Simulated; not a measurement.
**BeGaH (singlet): HSE06, B2PLYP over a scan of the distance Ga1–Be2, cc-pVDZ**

How well do these functionals follow the top wave-function level for BeGaH (singlet) over a scan of the distance Ga1–Be2?

Method: cc-pVDZ, all electrons in the functionals, frozen cores in the correlation of double hybrids and RPA; program: unnamed code, Gaussian basis.

To be run: HSE06, B2PLYP, at 1.994 Å; 2.216 Å; 2.524 Å; 2.769 Å; 3.147 Å; 3.459 Å; 3.947 Å; 4.594 Å; 5.658 Å; 6.871 Å; 8.542 Å.

31 further runs of the same task are left out: 10 for a known fault of the program, 16 that didn't finish, 5 set aside as unsound or not needed.

## (1) What is computed

The geometry derives from a PBE0/def2-TZVP stationary point (not a proven minimum). One bond is set to the value named and the two fragments are kept rigid. No spin-orbit coupling is included. The filled d shell of Ga may be among the frozen orbitals whatever the setting's name suggests; the logs give the count.

3 atoms, charge 0, spin multiplicity 1.

Atoms are counted from 1 here; the program's logs count them from 0.

Bond lengths: Be2–H3 1.359 Å.

No dispersion term is added. HSE06 is the plane-wave form.

The geometry shown and the zero of energy belong to the point 2.524 Å. The yardstick, FCI, and other wave-function levels (R restricted, U unrestricted, valence and pair active spaces) come from earlier runs.

## (2) HSE06, 1.994 Å

File in.yaml:

```yaml
crystal:
  periodic: [false, false, false]
  atoms:
    - {symbol: Ga, position_ang: [0.000000, 0.000000, -1.782457]}
    - {symbol: Be, position_ang: [0.000000, 0.000000, 0.211543]}
    - {symbol: H, position_ang: [0.000000, 0.000000, 1.570913]}
basis:
  gaussian: {orbitals: cc-pVDZ}
magnetization: {spin_polarized: true, initial_magnetization: 0}
hamiltonian: {xc: {name: HSE06}}
```

Started as:

```console
$ dft run in.yaml --threads 1 --pin off --events-out ev --progress --plain --max-ram 2393MiB
```

The log of the run:

```text
Functional definition: HSE06
  name "HSE06"
  cite "Heyd, Scuseria & Ernzerhof, J. Chem. Phys. 118, 8207 (2003) doi:10.1063/1.1564060"
  cite "Krukau, Vydrov, Izmaylov & Scuseria, J. Chem. Phys. 125, 224106 (2006) doi:10.1063/1.2404663"
  cite "Heyd & Scuseria, J. Chem. Phys. 120, 7274 (2004) doi:10.1063/1.1668634"
  cite "Ernzerhof & Perdew, J. Chem. Phys. 109, 3313 (1998) doi:10.1063/1.476928"
  cite "Perdew, Burke & Ernzerhof, Phys. Rev. Lett. 77, 3865 (1996) doi:10.1103/PhysRevLett.77.3865"
  parent pbe
  parameter a = 0.25
  parameter omega = 0.11/bohr
  # The whole range is PBE's own exchange, as in plane waves. The composition of these papers is wPBEh.
  exchange = pbe_x - a*pbe_x_sr(omega) + a*exact_x_sr(omega)
  correlation = pbe_c
496 factors; integrals over basis functions are off by at most 1.3e-3 eV
55 factors; integrals over basis functions are off by at most 3.5e-6 eV
mean field evaluation 1: about -52783.5125 eV, gradient 6.0e0 eV
mean field evaluation 2: about -52783.7913 eV, gradient 2.1e0 eV
mean field evaluation 4: about -52783.8328 eV, gradient 3.4e-1 eV
mean field evaluation 8: about -52783.9045 eV, gradient 2.4e-2 eV
mean field evaluation 16: about -52783.9835 eV, gradient 5.8e-1 eV
mean field evaluation 32: about -52784.1611 eV, gradient 5.0e-1 eV
mean field evaluation 64: about -52783.8709 eV, gradient 2.8e-5 eV
mean field evaluation 96: about -52783.3974 eV, gradient 3.7e0 eV
mean field -52784.16767280 eV, -1939.7823835814 hartree, gradient 1.5e-5 eV, S^2 0.779607; 13 other end points of the search recorded, 0 dependent functions left out
reference -52784.16770736 eV, -1939.7823848515 hartree; 18, 18 occupied and 28, 28 virtual orbitals, 496 factors
Total energy: -52784.16770736 eV, -1939.7823848515 hartree
```

It took 11 s on 1 thread of Arm Neoverse V1, shared host.

From the report: ⟨S²⟩ of the determinant 0.780 (pure singlet: 0.00). The determinant is far from a pure spin state, so its energy mixes those of several spin states (harmless only where they are near-degenerate, as at dissociation).

## (3) HSE06, 2.216 Å

File in.yaml:

```yaml
crystal:
  periodic: [false, false, false]
  atoms:
    - {symbol: Ga, position_ang: [0.000000, 0.000000, 1.930457]}
    - {symbol: Be, position_ang: [0.000000, 0.000000, -0.285543]}
    - {symbol: H, position_ang: [0.000000, 0.000000, -1.644913]}
basis:
  gaussian: {orbitals: cc-pVDZ}
magnetization: {spin_polarized: true, initial_magnetization: 0}
hamiltonian: {xc: {name: HSE06}}
```

The command is unchanged.

The log of the run, shortened:

```text
Functional definition: HSE06
  name "HSE06"
  cite "Heyd, Scuseria & Ernzerhof, J. Chem. Phys. 118, 8207 (2003) doi:10.1063/1.1564060"
  cite "Krukau, Vydrov, Izmaylov & Scuseria, J. Chem. Phys. 125, 224106 (2006) doi:10.1063/1.2404663"
  cite "Heyd & Scuseria, J. Chem. Phys. 120, 7274 (2004) doi:10.1063/1.1668634"
  cite "Ernzerhof & Perdew, J. Chem. Phys. 109, 3313 (1998) doi:10.1063/1.476928"
  cite "Perdew, Burke & Ernzerhof, Phys. Rev. Lett. 77, 3865 (1996) doi:10.1103/PhysRevLett.77.3865"
  parent pbe
[...]
  # The whole range is PBE's own exchange, as in plane waves. The composition of these papers is wPBEh.
[...]
498 factors; integrals over basis functions are off by at most 9.5e-4 eV
55 factors; integrals over basis functions are off by at most 3.1e-6 eV
[...]
mean field -52784.76221447 eV, -1939.8042325849 hartree, gradient 2.2e-5 eV, S^2 0.499113; 9 other end points of the search recorded, 0 dependent functions left out
reference -52784.76224921 eV, -1939.8042338617 hartree; 18, 18 occupied and 28, 28 virtual orbitals, 498 factors
Total energy: -52784.76224921 eV, -1939.8042338617 hartree
```

Run time: 7.5 s. Hardware: 1 thread of Arm Neoverse V1, shared host.

From the report: ⟨S²⟩ of the determinant 0.499 (pure singlet: 0.00).

## (4) HSE06, 2.524 Å

File in.yaml:

```yaml
crystal:
  periodic: [false, false, false]
  atoms:
    - {symbol: Ga, position_ang: [0.000000, 0.000000, 2.135516]}
    - {symbol: Be, position_ang: [0.000000, 0.000000, -0.388073]}
    - {symbol: H, position_ang: [0.000000, 0.000000, -1.747443]}
basis:
  gaussian: {orbitals: cc-pVDZ}
magnetization: {spin_polarized: true, initial_magnetization: 0}
hamiltonian: {xc: {name: HSE06}}
```

The command is unchanged.

The log of the run, shortened:

```text
Functional definition: HSE06
  name "HSE06"
  cite "Heyd, Scuseria & Ernzerhof, J. Chem. Phys. 118, 8207 (2003) doi:10.1063/1.1564060"
  cite "Krukau, Vydrov, Izmaylov & Scuseria, J. Chem. Phys. 125, 224106 (2006) doi:10.1063/1.2404663"
  cite "Heyd & Scuseria, J. Chem. Phys. 120, 7274 (2004) doi:10.1063/1.1668634"
  cite "Ernzerhof & Perdew, J. Chem. Phys. 109, 3313 (1998) doi:10.1063/1.476928"
  cite "Perdew, Burke & Ernzerhof, Phys. Rev. Lett. 77, 3865 (1996) doi:10.1103/PhysRevLett.77.3865"
  parent pbe
[...]
  # The whole range is PBE's own exchange, as in plane waves. The composition of these papers is wPBEh.
[...]
498 factors; integrals over basis functions are off by at most 6.7e-4 eV
55 factors; integrals over basis functions are off by at most 5.0e-6 eV
[...]
mean field -52784.96912301 eV, -1939.8118363334 hartree, gradient 4.9e-6 eV, S^2 0.073578; 5 other end points of the search recorded, 0 dependent functions left out
reference -52784.96915774 eV, -1939.8118376099 hartree; 18, 18 occupied and 28, 28 virtual orbitals, 498 factors
Total energy: -52784.96915774 eV, -1939.8118376099 hartree
```

It took 7 s on 1 thread of Arm Neoverse V1, shared host.

From the report: ⟨S²⟩ of the determinant 0.074 (pure singlet: 0.00).

## (5) HSE06, 2.769 Å

File in.yaml:

```yaml
crystal:
  periodic: [false, false, false]
  atoms:
    - {symbol: Ga, position_ang: [0.000000, 0.000000, 2.299123]}
    - {symbol: Be, position_ang: [0.000000, 0.000000, -0.469877]}
    - {symbol: H, position_ang: [0.000000, 0.000000, -1.829247]}
basis:
  gaussian: {orbitals: cc-pVDZ}
magnetization: {spin_polarized: true, initial_magnetization: 0}
hamiltonian: {xc: {name: HSE06}}
```

The command is unchanged.

The log of the run, shortened:

```text
Functional definition: HSE06
  name "HSE06"
  cite "Heyd, Scuseria & Ernzerhof, J. Chem. Phys. 118, 8207 (2003) doi:10.1063/1.1564060"
  cite "Krukau, Vydrov, Izmaylov & Scuseria, J. Chem. Phys. 125, 224106 (2006) doi:10.1063/1.2404663"
  cite "Heyd & Scuseria, J. Chem. Phys. 120, 7274 (2004) doi:10.1063/1.1668634"
  cite "Ernzerhof & Perdew, J. Chem. Phys. 109, 3313 (1998) doi:10.1063/1.476928"
  cite "Perdew, Burke & Ernzerhof, Phys. Rev. Lett. 77, 3865 (1996) doi:10.1103/PhysRevLett.77.3865"
  parent pbe
[...]
  # The whole range is PBE's own exchange, as in plane waves. The composition of these papers is wPBEh.
[...]
498 factors; integrals over basis functions are off by at most 7.2e-4 eV
55 factors; integrals over basis functions are off by at most 5.1e-6 eV
[...]
mean field -52784.87308795 eV, -1939.8083071101 hartree, gradient 4.1e-6 eV, S^2 0.000000; 1 other end points of the search recorded, 0 dependent functions left out
reference -52784.87312218 eV, -1939.8083083682 hartree; 18, 18 occupied and 28, 28 virtual orbitals, 498 factors
Total energy: -52784.87312218 eV, -1939.8083083682 hartree
```

It took 2.8 s on 1 thread of Arm Neoverse V1, shared host.

From the report: ⟨S²⟩ of the determinant 0.000 (pure singlet: 0.00).

From 2.524 Å: +0.096 eV.

## (6) HSE06, 3.147 Å

File in.yaml:

```yaml
crystal:
  periodic: [false, false, false]
  atoms:
    - {symbol: Ga, position_ang: [0.000000, 0.000000, 2.551123]}
    - {symbol: Be, position_ang: [0.000000, 0.000000, -0.595877]}
    - {symbol: H, position_ang: [0.000000, 0.000000, -1.955247]}
basis:
  gaussian: {orbitals: cc-pVDZ}
magnetization: {spin_polarized: true, initial_magnetization: 0}
hamiltonian: {xc: {name: HSE06}}
```

Same command.

The log of the run, shortened:

```text
Functional definition: HSE06
  name "HSE06"
  cite "Heyd, Scuseria & Ernzerhof, J. Chem. Phys. 118, 8207 (2003) doi:10.1063/1.1564060"
  cite "Krukau, Vydrov, Izmaylov & Scuseria, J. Chem. Phys. 125, 224106 (2006) doi:10.1063/1.2404663"
  cite "Heyd & Scuseria, J. Chem. Phys. 120, 7274 (2004) doi:10.1063/1.1668634"
  cite "Ernzerhof & Perdew, J. Chem. Phys. 109, 3313 (1998) doi:10.1063/1.476928"
  cite "Perdew, Burke & Ernzerhof, Phys. Rev. Lett. 77, 3865 (1996) doi:10.1103/PhysRevLett.77.3865"
  parent pbe
[...]
  # The whole range is PBE's own exchange, as in plane waves. The composition of these papers is wPBEh.
[...]
498 factors; integrals over basis functions are off by at most 8.5e-4 eV
55 factors; integrals over basis functions are off by at most 7.9e-6 eV
[...]
mean field -52784.50639306 eV, -1939.7948313216 hartree, gradient 7.7e-6 eV, S^2 0.000000; 5 other end points of the search recorded, 0 dependent functions left out
reference -52784.50642785 eV, -1939.7948325999 hartree; 18, 18 occupied and 28, 28 virtual orbitals, 498 factors
Total energy: -52784.50642785 eV, -1939.7948325999 hartree
```

It took 4.4 s on 1 thread of Arm Neoverse V1, shared host.

From the report: ⟨S²⟩ of the determinant 0.000 (pure singlet: 0.00).

From 2.524 Å: +0.463 eV.

## (7) HSE06, 3.459 Å

File in.yaml:

```yaml
crystal:
  periodic: [false, false, false]
  atoms:
    - {symbol: Ga, position_ang: [0.000000, 0.000000, 2.759123]}
    - {symbol: Be, position_ang: [0.000000, 0.000000, -0.699877]}
    - {symbol: H, position_ang: [0.000000, 0.000000, -2.059247]}
basis:
  gaussian: {orbitals: cc-pVDZ}
magnetization: {spin_polarized: true, initial_magnetization: 0}
hamiltonian: {xc: {name: HSE06}}
```

Same command.

The log of the run, shortened:

```text
Functional definition: HSE06
  name "HSE06"
  cite "Heyd, Scuseria & Ernzerhof, J. Chem. Phys. 118, 8207 (2003) doi:10.1063/1.1564060"
  cite "Krukau, Vydrov, Izmaylov & Scuseria, J. Chem. Phys. 125, 224106 (2006) doi:10.1063/1.2404663"
  cite "Heyd & Scuseria, J. Chem. Phys. 120, 7274 (2004) doi:10.1063/1.1668634"
  cite "Ernzerhof & Perdew, J. Chem. Phys. 109, 3313 (1998) doi:10.1063/1.476928"
  cite "Perdew, Burke & Ernzerhof, Phys. Rev. Lett. 77, 3865 (1996) doi:10.1103/PhysRevLett.77.3865"
  parent pbe
[...]
  # The whole range is PBE's own exchange, as in plane waves. The composition of these papers is wPBEh.
[...]
498 factors; integrals over basis functions are off by at most 8.4e-4 eV
55 factors; integrals over basis functions are off by at most 4.8e-6 eV
[...]
mean field -52784.13780227 eV, -1939.7812858599 hartree, gradient 8.5e-6 eV, S^2 0.000000; 5 other end points of the search recorded, 0 dependent functions left out
reference -52784.13783752 eV, -1939.7812871552 hartree; 18, 18 occupied and 28, 28 virtual orbitals, 498 factors
Total energy: -52784.13783752 eV, -1939.7812871552 hartree
```

Run time: 4.9 s. Hardware: 1 thread of Arm Neoverse V1, shared host.

From the report: ⟨S²⟩ of the determinant 0.000 (pure singlet: 0.00).

From 2.524 Å: +0.831 eV.

## (8) HSE06, 3.947 Å

File in.yaml:

```yaml
crystal:
  periodic: [false, false, false]
  atoms:
    - {symbol: Ga, position_ang: [0.000000, 0.000000, 3.084457]}
    - {symbol: Be, position_ang: [0.000000, 0.000000, -0.862543]}
    - {symbol: H, position_ang: [0.000000, 0.000000, -2.221913]}
basis:
  gaussian: {orbitals: cc-pVDZ}
magnetization: {spin_polarized: true, initial_magnetization: 0}
hamiltonian: {xc: {name: HSE06}}
```

Same command.

The log of the run, shortened:

```text
Functional definition: HSE06
  name "HSE06"
  cite "Heyd, Scuseria & Ernzerhof, J. Chem. Phys. 118, 8207 (2003) doi:10.1063/1.1564060"
  cite "Krukau, Vydrov, Izmaylov & Scuseria, J. Chem. Phys. 125, 224106 (2006) doi:10.1063/1.2404663"
  cite "Heyd & Scuseria, J. Chem. Phys. 120, 7274 (2004) doi:10.1063/1.1668634"
  cite "Ernzerhof & Perdew, J. Chem. Phys. 109, 3313 (1998) doi:10.1063/1.476928"
  cite "Perdew, Burke & Ernzerhof, Phys. Rev. Lett. 77, 3865 (1996) doi:10.1103/PhysRevLett.77.3865"
  parent pbe
[...]
  # The whole range is PBE's own exchange, as in plane waves. The composition of these papers is wPBEh.
[...]
498 factors; integrals over basis functions are off by at most 8.8e-4 eV
55 factors; integrals over basis functions are off by at most 7.6e-6 eV
[...]
mean field -52783.59740247 eV, -1939.7614265335 hartree, gradient 2.4e-6 eV, S^2 0.248998; 8 other end points of the search recorded, 0 dependent functions left out
reference -52783.59743951 eV, -1939.7614278947 hartree; 18, 18 occupied and 28, 28 virtual orbitals, 498 factors
Total energy: -52783.59743951 eV, -1939.7614278947 hartree
```

Run time: 7 s. Hardware: 1 thread of Arm Neoverse V1, shared host.

From the report: ⟨S²⟩ of the determinant 0.249 (pure singlet: 0.00).

From 2.524 Å: +1.372 eV.

## (9) HSE06, 4.594 Å

File in.yaml:

```yaml
crystal:
  periodic: [false, false, false]
  atoms:
    - {symbol: Ga, position_ang: [0.000000, 0.000000, 3.515790]}
    - {symbol: Be, position_ang: [0.000000, 0.000000, -1.078210]}
    - {symbol: H, position_ang: [0.000000, 0.000000, -2.437580]}
basis:
  gaussian: {orbitals: cc-pVDZ}
magnetization: {spin_polarized: true, initial_magnetization: 0}
hamiltonian: {xc: {name: HSE06}}
```

The command is unchanged.

The log of the run, shortened:

```text
Functional definition: HSE06
  name "HSE06"
  cite "Heyd, Scuseria & Ernzerhof, J. Chem. Phys. 118, 8207 (2003) doi:10.1063/1.1564060"
  cite "Krukau, Vydrov, Izmaylov & Scuseria, J. Chem. Phys. 125, 224106 (2006) doi:10.1063/1.2404663"
  cite "Heyd & Scuseria, J. Chem. Phys. 120, 7274 (2004) doi:10.1063/1.1668634"
  cite "Ernzerhof & Perdew, J. Chem. Phys. 109, 3313 (1998) doi:10.1063/1.476928"
  cite "Perdew, Burke & Ernzerhof, Phys. Rev. Lett. 77, 3865 (1996) doi:10.1103/PhysRevLett.77.3865"
  parent pbe
[...]
  # The whole range is PBE's own exchange, as in plane waves. The composition of these papers is wPBEh.
[...]
498 factors; integrals over basis functions are off by at most 9.1e-4 eV
55 factors; integrals over basis functions are off by at most 1.1e-5 eV
[...]
mean field -52783.25035436 eV, -1939.7486727507 hartree, gradient 6.6e-6 eV, S^2 0.738944; 8 other end points of the search recorded, 0 dependent functions left out
reference -52783.25039442 eV, -1939.7486742227 hartree; 18, 18 occupied and 28, 28 virtual orbitals, 498 factors
Total energy: -52783.25039442 eV, -1939.7486742227 hartree
```

Run time: 9.5 s. Hardware: 1 thread of Arm Neoverse V1, shared host.

From the report: ⟨S²⟩ of the determinant 0.739 (pure singlet: 0.00). The determinant is far from a pure spin state, so its energy mixes those of several spin states (harmless only where they are near-degenerate, as at dissociation).

From 2.524 Å: +1.719 eV.

## (10) HSE06, 5.658 Å

File in.yaml:

```yaml
crystal:
  periodic: [false, false, false]
  atoms:
    - {symbol: Ga, position_ang: [0.000000, 0.000000, 4.225123]}
    - {symbol: Be, position_ang: [0.000000, 0.000000, -1.432877]}
    - {symbol: H, position_ang: [0.000000, 0.000000, -2.792247]}
basis:
  gaussian: {orbitals: cc-pVDZ}
magnetization: {spin_polarized: true, initial_magnetization: 0}
hamiltonian: {xc: {name: HSE06}}
```

Launched as before.

The log of the run, shortened:

```text
Functional definition: HSE06
  name "HSE06"
  cite "Heyd, Scuseria & Ernzerhof, J. Chem. Phys. 118, 8207 (2003) doi:10.1063/1.1564060"
  cite "Krukau, Vydrov, Izmaylov & Scuseria, J. Chem. Phys. 125, 224106 (2006) doi:10.1063/1.2404663"
  cite "Heyd & Scuseria, J. Chem. Phys. 120, 7274 (2004) doi:10.1063/1.1668634"
  cite "Ernzerhof & Perdew, J. Chem. Phys. 109, 3313 (1998) doi:10.1063/1.476928"
  cite "Perdew, Burke & Ernzerhof, Phys. Rev. Lett. 77, 3865 (1996) doi:10.1103/PhysRevLett.77.3865"
  parent pbe
[...]
  # The whole range is PBE's own exchange, as in plane waves. The composition of these papers is wPBEh.
[...]
498 factors; integrals over basis functions are off by at most 9.2e-4 eV
55 factors; integrals over basis functions are off by at most 1.3e-5 eV
[...]
mean field -52783.09506016 eV, -1939.7429657941 hartree, gradient 3.0e-6 eV, S^2 0.962860; 9 other end points of the search recorded, 0 dependent functions left out
reference -52783.09510413 eV, -1939.7429674098 hartree; 18, 18 occupied and 28, 28 virtual orbitals, 498 factors
Total energy: -52783.09510413 eV, -1939.7429674098 hartree
```

It took 13 s on 1 thread of Arm Neoverse V1, shared host.

From the report: ⟨S²⟩ of the determinant 0.963 (pure singlet: 0.00). The determinant is far from a pure spin state, so its energy mixes those of several spin states (harmless only where they are near-degenerate, as at dissociation).

From 2.524 Å: +1.874 eV.

## (11) HSE06, 6.871 Å

File in.yaml:

```yaml
crystal:
  periodic: [false, false, false]
  atoms:
    - {symbol: Ga, position_ang: [0.000000, 0.000000, 5.033790]}
    - {symbol: Be, position_ang: [0.000000, 0.000000, -1.837210]}
    - {symbol: H, position_ang: [0.000000, 0.000000, -3.196580]}
basis:
  gaussian: {orbitals: cc-pVDZ}
magnetization: {spin_polarized: true, initial_magnetization: 0}
hamiltonian: {xc: {name: HSE06}}
```

The command is unchanged.

The log of the run, shortened:

```text
Functional definition: HSE06
  name "HSE06"
  cite "Heyd, Scuseria & Ernzerhof, J. Chem. Phys. 118, 8207 (2003) doi:10.1063/1.1564060"
  cite "Krukau, Vydrov, Izmaylov & Scuseria, J. Chem. Phys. 125, 224106 (2006) doi:10.1063/1.2404663"
  cite "Heyd & Scuseria, J. Chem. Phys. 120, 7274 (2004) doi:10.1063/1.1668634"
  cite "Ernzerhof & Perdew, J. Chem. Phys. 109, 3313 (1998) doi:10.1063/1.476928"
  cite "Perdew, Burke & Ernzerhof, Phys. Rev. Lett. 77, 3865 (1996) doi:10.1103/PhysRevLett.77.3865"
  parent pbe
[...]
  # The whole range is PBE's own exchange, as in plane waves. The composition of these papers is wPBEh.
[...]
498 factors; integrals over basis functions are off by at most 9.2e-4 eV
55 factors; integrals over basis functions are off by at most 2.1e-5 eV
[...]
mean field -52783.07535017 eV, -1939.7422414654 hartree, gradient 4.9e-6 eV, S^2 1.004129; 11 other end points of the search recorded, 0 dependent functions left out
reference -52783.07539786 eV, -1939.7422432177 hartree; 18, 18 occupied and 28, 28 virtual orbitals, 498 factors
Total energy: -52783.07539786 eV, -1939.7422432177 hartree
```

Wall time 17 s (1 thread of Arm Neoverse V1, shared host).

From the report: ⟨S²⟩ of the determinant 1.004 (pure singlet: 0.00). The determinant is far from a pure spin state, so its energy mixes those of several spin states (harmless only where they are near-degenerate, as at dissociation).

From 2.524 Å: +1.894 eV.

## (12) HSE06, 8.542 Å

File in.yaml:

```yaml
crystal:
  periodic: [false, false, false]
  atoms:
    - {symbol: Ga, position_ang: [0.000000, 0.000000, 6.147790]}
    - {symbol: Be, position_ang: [0.000000, 0.000000, -2.394210]}
    - {symbol: H, position_ang: [0.000000, 0.000000, -3.753580]}
basis:
  gaussian: {orbitals: cc-pVDZ}
magnetization: {spin_polarized: true, initial_magnetization: 0}
hamiltonian: {xc: {name: HSE06}}
```

Same command.

The log of the run, shortened:

```text
Functional definition: HSE06
  name "HSE06"
  cite "Heyd, Scuseria & Ernzerhof, J. Chem. Phys. 118, 8207 (2003) doi:10.1063/1.1564060"
  cite "Krukau, Vydrov, Izmaylov & Scuseria, J. Chem. Phys. 125, 224106 (2006) doi:10.1063/1.2404663"
  cite "Heyd & Scuseria, J. Chem. Phys. 120, 7274 (2004) doi:10.1063/1.1668634"
  cite "Ernzerhof & Perdew, J. Chem. Phys. 109, 3313 (1998) doi:10.1063/1.476928"
  cite "Perdew, Burke & Ernzerhof, Phys. Rev. Lett. 77, 3865 (1996) doi:10.1103/PhysRevLett.77.3865"
  parent pbe
[...]
  # The whole range is PBE's own exchange, as in plane waves. The composition of these papers is wPBEh.
[...]
498 factors; integrals over basis functions are off by at most 9.2e-4 eV
55 factors; integrals over basis functions are off by at most 2.0e-5 eV
[...]
mean field -52783.07268558 eV, -1939.7421435434 hartree, gradient 1.1e-6 eV, S^2 1.004128; 12 other end points of the search recorded, 0 dependent functions left out
reference -52783.07273649 eV, -1939.7421454141 hartree; 18, 18 occupied and 28, 28 virtual orbitals, 498 factors
Total energy: -52783.07273649 eV, -1939.7421454141 hartree
```

Wall time 18 s (1 thread of Arm Neoverse V1, shared host).

From the report: ⟨S²⟩ of the determinant 1.004 (pure singlet: 0.00). The determinant is far from a pure spin state, so its energy mixes those of several spin states (harmless only where they are near-degenerate, as at dissociation).

From 2.524 Å: +1.896 eV.

[end of part 1 of 2]
